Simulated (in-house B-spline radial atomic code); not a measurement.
# Ra⁷¹⁺: excited configurations

How much energy does it take to promote electrons of Ra⁷¹⁺ to other shells? Each configuration is solved by itself and compared with the reference.

Method: Dirac-Hartree-Fock, average of configuration, Fermi nucleus, basis-set limit. Code: in-house B-spline radial atomic code version 1.

## 1. Starting point

| Property | Result |
| --- | --- |
| element | radium (Z = 88) |
| charge | +71 |
| electrons | 17 |
| configuration | [Ne] 3s2 3p5 |
| Hamiltonian | Dirac-Coulomb |
| nucleus | Fermi, rms radius 5.721 fm |

The outer shells:

[Ne] 3s2 3p5
```
[Ne] core
3s [↑↓]
3p [↑↓][↑↓][↑ ]
```

The boxes draw the filling by Hund's rule, which heavy ions in jj coupling don't follow; these runs average over all states of the configuration.

Settings of the run:

```ini
Z = 88
electrons = 17.0
configuration = [Ne] 3s2 3p5
hamiltonian = dirac
method = hf
spin_polarised = False
nucleus = fermi
rms_radius = 5.7211
mass_number = 226
atomic_mass = 226.025408186
speed_of_light = 137.035999084
```

From the earlier run of the reference: total energy -18922.771703 hartree. Levels, eight at most:

| orbital | occupation | energy (eV) | <r> (bohr) |
| --- | --- | --- | --- |
| 1s1/2 | 2 | -110779.1 | 0.01456 |
| 2s1/2 | 2 | -25298.9 | 0.05985 |
| 2p1/2 | 2 | -24605.1 | 0.04879 |
| 2p3/2 | 4 | -21467.8 | 0.05815 |
| 3s1/2 | 2 | -10001.0 | 0.1476 |
| 3p1/2 | 1.66667 | -9731.05 | 0.1381 |
| 3p3/2 | 3.33333 | -8900.35 | 0.1522 |

## 2. Run with [Ne] 3s2 3p4 7s1

Settings: those of step 1 with these lines changed.

```diff
@@ -2,3 +2,3 @@
 electrons = 17.0
-configuration = [Ne] 3s2 3p5
+configuration = [Ne] 3s2 3p4 7s1
 hamiltonian = dirac
```

The program writes no log. Results of the run, from its result record (rounded, main fields):

```text
{
  "status": "converged",
  "iterations": 7,
  "energy [hartree]": {"total": -18644.1181342, "kinetic": 23282.8874417, "nuclear": -43372.2020955, "coulomb": 1647.4143919, "exact_exchange": -202.217872272},
  "breit [hartree]": {"gaunt": 28.90084, "retardation": -2.673011, "frequency_dependence": -0.7275986},
  "qed [hartree]": {"self_energy": 27.734, "uehling": -6.518438, "wichmann_kroll": 0.328975},
  "recoil [hartree]": 0.03175175,
  "total_with_corrections [hartree]": -18597.0416084,
  "orbitals [hartree, bohr; first row names the columns]": [
    ["name", "occ", "eps", "<r>"],
    ["1s1/2", 2.0, -4078.5885, 0.014559],
    ["2s1/2", 2.0, -935.91608, 0.059796],
    ["2p1/2", 2.0, -910.60796, 0.048749],
    ["2p3/2", 4.0, -795.09119, 0.058088],
    ["3s1/2", 2.0, -371.53422, 0.14719],
    ["3p1/2", 1.3333, -362.16929, 0.13754],
    ["3p3/2", 2.6667, -331.42716, 0.15159],
    ["7s1/2", 1.0, -58.565113, 0.92119]
  ],
  "sum_r [bohr^k]": {"-1": 492.9688, "1": 2.281766, "2": 1.129529},
  "energy_minus_base [hartree]": 278.653569,
  "energy_minus_base_with_corrections [hartree]": 278.15697
}
```

It took 0.27 s on 1 thread, shared host.

energy_minus_base is the energy less that of the reference run.

## 3. [Ne] 3s2 3p4 7p1

Settings: those of step 2 with these lines changed.

```diff
@@ -2,3 +2,3 @@
 electrons = 17.0
-configuration = [Ne] 3s2 3p4 7s1
+configuration = [Ne] 3s2 3p4 7p1
 hamiltonian = dirac
```

Main fields:

```text
{
  "status": "converged",
  "iterations": 7,
  "energy [hartree]": {"total": -18642.0570548, "kinetic": 23277.0060041, "nuclear": -43364.1666087, "coulomb": 1647.28911036, "exact_exchange": -202.185560515},
  "breit [hartree]": {"gaunt": 28.91036, "retardation": -2.67576, "frequency_dependence": -0.7296774},
  "qed [hartree]": {"self_energy": 27.70848, "uehling": -6.511837, "wichmann_kroll": 0.3286657},
  "recoil [hartree]": 0.03171087,
  "total_with_corrections [hartree]": -18594.9951101,
  "orbitals [hartree, bohr; first row names the columns]": [
    ["name", "occ", "eps", "<r>"],
    ["1s1/2", 2.0, -4078.5839, 0.014559],
    ["2s1/2", 2.0, -935.91125, 0.059797],
    ["2p1/2", 2.0, -910.61328, 0.048749],
    ["2p3/2", 4.0, -795.0979, 0.058088],
    ["3s1/2", 2.0, -371.53888, 0.1472],
    ["3p1/2", 1.3333, -362.18522, 0.13754],
    ["3p3/2", 2.6667, -331.4436, 0.15159],
    ["7p1/2", 0.33333, -57.868617, 0.91851],
    ["7p3/2", 0.66667, -55.821764, 0.9528]
  ],
  "sum_r [bohr^k]": {"-1": 492.8773, "1": 2.301957, "2": 1.174325},
  "energy_minus_base [hartree]": 280.714649,
  "energy_minus_base_with_corrections [hartree]": 280.203468
}
```

Run time: 0.3 s. Hardware: 1 thread, shared host.

## 4. [Ne] 3s2 3p4 7f1

Settings: those of step 3 with these lines changed.

```diff
@@ -2,3 +2,3 @@
 electrons = 17.0
-configuration = [Ne] 3s2 3p4 7p1
+configuration = [Ne] 3s2 3p4 7f1
 hamiltonian = dirac
```

Main fields:

```text
{
  "status": "converged",
  "iterations": 7,
  "energy [hartree]": {"total": -18639.2954535, "kinetic": 23271.1435639, "nuclear": -43355.9455454, "coulomb": 1647.62371342, "exact_exchange": -202.11718547},
  "breit [hartree]": {"gaunt": 28.87259, "retardation": -2.668992, "frequency_dependence": -0.7279301},
  "qed [hartree]": {"self_energy": 27.70403, "uehling": -6.511507, "wichmann_kroll": 0.3286431},
  "recoil [hartree]": 0.03174784,
  "total_with_corrections [hartree]": -18592.2668684,
  "orbitals [hartree, bohr; first row names the columns]": [
    ["name", "occ", "eps", "<r>"],
    ["1s1/2", 2.0, -4078.6488, 0.014559],
    ["2s1/2", 2.0, -935.8864, 0.059795],
    ["2p1/2", 2.0, -910.6027, 0.048747],
    ["2p3/2", 4.0, -795.07331, 0.058085],
    ["3s1/2", 2.0, -371.47873, 0.1472],
    ["3p1/2", 1.3333, -362.12435, 0.13755],
    ["3p3/2", 2.6667, -331.38283, 0.15159],
    ["7f5/2", 0.42857, -53.859811, 0.91774],
    ["7f7/2", 0.57143, -53.654409, 0.92175]
  ],
  "sum_r [bohr^k]": {"-1": 492.7839, "1": 2.280614, "2": 1.138994},
  "energy_minus_base [hartree]": 283.47625,
  "energy_minus_base_with_corrections [hartree]": 282.93171
}
```

Wall time 0.4 s (1 thread, shared host).

## 5. Configuration [Ne] 3s1 3p5 7p1

Settings: those of step 4 with these lines changed.

```diff
@@ -2,3 +2,3 @@
 electrons = 17.0
-configuration = [Ne] 3s2 3p4 7f1
+configuration = [Ne] 3s1 3p5 7p1
 hamiltonian = dirac
```

Main fields:

```text
{
  "status": "converged",
  "iterations": 7,
  "energy [hartree]": {"total": -18611.7840342, "kinetic": 23186.2063337, "nuclear": -43245.5555722, "coulomb": 1647.09240302, "exact_exchange": -199.527198643},
  "breit [hartree]": {"gaunt": 29.03008, "retardation": -2.713396, "frequency_dependence": -0.7612351},
  "qed [hartree]": {"self_energy": 27.30474, "uehling": -6.408364, "wichmann_kroll": 0.3237861},
  "recoil [hartree]": 0.03116706,
  "total_with_corrections [hartree]": -18564.9772516,
  "orbitals [hartree, bohr; first row names the columns]": [
    ["name", "occ", "eps", "<r>"],
    ["1s1/2", 2.0, -4078.3702, 0.01456],
    ["2s1/2", 2.0, -935.56928, 0.059849],
    ["2p1/2", 2.0, -910.56023, 0.04875],
    ["2p3/2", 4.0, -795.04542, 0.05809],
    ["3s1/2", 1.0, -372.18432, 0.14712],
    ["3p1/2", 1.6667, -361.80454, 0.13755],
    ["3p3/2", 3.3333, -331.00205, 0.15165],
    ["7p1/2", 0.33333, -57.870921, 0.91848],
    ["7p3/2", 0.66667, -55.823001, 0.95278]
  ],
  "sum_r [bohr^k]": {"-1": 491.5277, "1": 2.301901, "2": 1.174605},
  "energy_minus_base [hartree]": 310.987669,
  "energy_minus_base_with_corrections [hartree]": 310.221326
}
```

It took 0.32 s on 1 thread, shared host.

## 6. Configuration [Ne] 3s2 3p4 7d1

Settings: those of step 5 with these lines changed.

```diff
@@ -2,3 +2,3 @@
 electrons = 17.0
-configuration = [Ne] 3s1 3p5 7p1
+configuration = [Ne] 3s2 3p4 7d1
 hamiltonian = dirac
```

Main fields:

```text
{
  "status": "converged",
  "iterations": 7,
  "energy [hartree]": {"total": -18640.2498182, "kinetic": 23272.6920878, "nuclear": -43358.196836, "coulomb": 1647.42486565, "exact_exchange": -202.169935613},
  "breit [hartree]": {"gaunt": 28.88865, "retardation": -2.672908, "frequency_dependence": -0.7280743},
  "qed [hartree]": {"self_energy": 27.70445, "uehling": -6.511431, "wichmann_kroll": 0.3286394},
  "recoil [hartree]": 0.03171429,
  "total_with_corrections [hartree]": -18593.2087739,
  "orbitals [hartree, bohr; first row names the columns]": [
    ["name", "occ", "eps", "<r>"],
    ["1s1/2", 2.0, -4078.6222, 0.014559],
    ["2s1/2", 2.0, -935.89469, 0.059796],
    ["2p1/2", 2.0, -910.6016, 0.048749],
    ["2p3/2", 4.0, -795.08043, 0.058087],
    ["3s1/2", 2.0, -371.52332, 0.1472],
    ["3p1/2", 1.3333, -362.16629, 0.13755],
    ["3p3/2", 2.6667, -331.42664, 0.1516],
    ["7d3/2", 0.4, -54.986934, 0.93931],
    ["7d5/2", 0.6, -54.503442, 0.94815]
  ],
  "sum_r [bohr^k]": {"-1": 492.8095, "1": 2.30524, "2": 1.185817},
  "energy_minus_base [hartree]": 282.521885,
  "energy_minus_base_with_corrections [hartree]": 281.989804
}
```

Run time: 0.42 s. Hardware: 1 thread, shared host.

Radial density 4πr²n(r) and radial functions P(r) = rR(r):

| r (bohr) | 4πr²n | 3p3/2 | 7d5/2 |
| --- | --- | --- | --- |
| 0.00143 | 29.00 | 0.0215 | 0.0001 |
| 0.00214 | 47.56 | 0.0447 | 0.0002 |
| 0.00322 | 73.62 | 0.0924 | 0.0006 |
| 0.00485 | 103.7 | 0.1864 | 0.0019 |
| 0.00729 | 127.0 | 0.3610 | 0.0057 |
| 0.0110 | 130.1 | 0.6634 | 0.0170 |
| 0.0165 | 115.6 | 1.1036 | 0.0475 |
| 0.0248 | 117.4 | 1.5858 | 0.1223 |
| 0.0373 | 147.0 | 1.7364 | 0.2756 |
| 0.0561 | 127.9 | 0.9291 | 0.4944 |
| 0.0843 | 61.99 | -1.0157 | 0.5638 |
| 0.127 | 54.83 | -2.7255 | 0.0529 |
| 0.191 | 29.88 | -2.2865 | -0.6719 |
| 0.287 | 2.466 | -0.7149 | 0.1610 |
| 0.431 | 0.2637 | -0.0606 | 0.5189 |
| 0.649 | 0.8772 | -0.0007 | -0.9445 |
| 0.976 | 1.652 | 0.0000 | 1.2723 |
| 1.47 | 0.2038 | 0.0000 | 0.4607 |
| 2.21 | 3.327e-05 | 0.0000 | 0.0060 |
| 3.32 | 4.904e-11 | 0.0000 | 0.0000 |

On the record's full grid the radial density has clear maxima near r = 0.0089, 0.046, 0.13, 0.65, 0.98 bohr.

## 7. The excitation energies

| net move | configuration | energy above the reference (eV) | with Breit, QED, recoil (eV) | largest <r> (bohr) |
| --- | --- | --- | --- | --- |
| 3p → 7s | [Ne] 3s2 3p4 7s1 | 7582.55 | 7569.04 | 0.921 |
| 3p → 7p | [Ne] 3s2 3p4 7p1 | 7638.63 | 7624.72 | 0.953 |
| 3p → 7d | [Ne] 3s2 3p4 7d1 | 7687.81 | 7673.33 | 0.948 |
| 3p → 7f | [Ne] 3s2 3p4 7f1 | 7713.78 | 7698.96 | 0.922 |
| 3s → 7p | [Ne] 3s1 3p5 7p1 | 8462.41 | 8441.55 | 0.953 |

Quantum defects of the promoted electron, δ = n − ζ/√(−2ε) with ζ = 72 and ε its orbital energy in hartree:

| promotion | δ |
| --- | --- |
| 3p → 7s | 0.347 |
| 3p → 7p | 0.227 |
| 3p → 7d | 0.116 |
| 3p → 7f | 0.055 |
| 3s → 7p | 0.227 |

What this shows: At the bottom stands 3p → 7s (7582.55 eV), at the top 3s → 7p (8462.41 eV). Of those tabulated, the defect is largest for 7s (0.35) and least for 7f (0.06); at this charge much of the defect is relativistic. Two partly filled shells share a symmetry and can mix in the average, which may lower the energy, for: 3p → 7p; 3s → 7p. These are averages over configurations, without correlation, not spectroscopic levels.
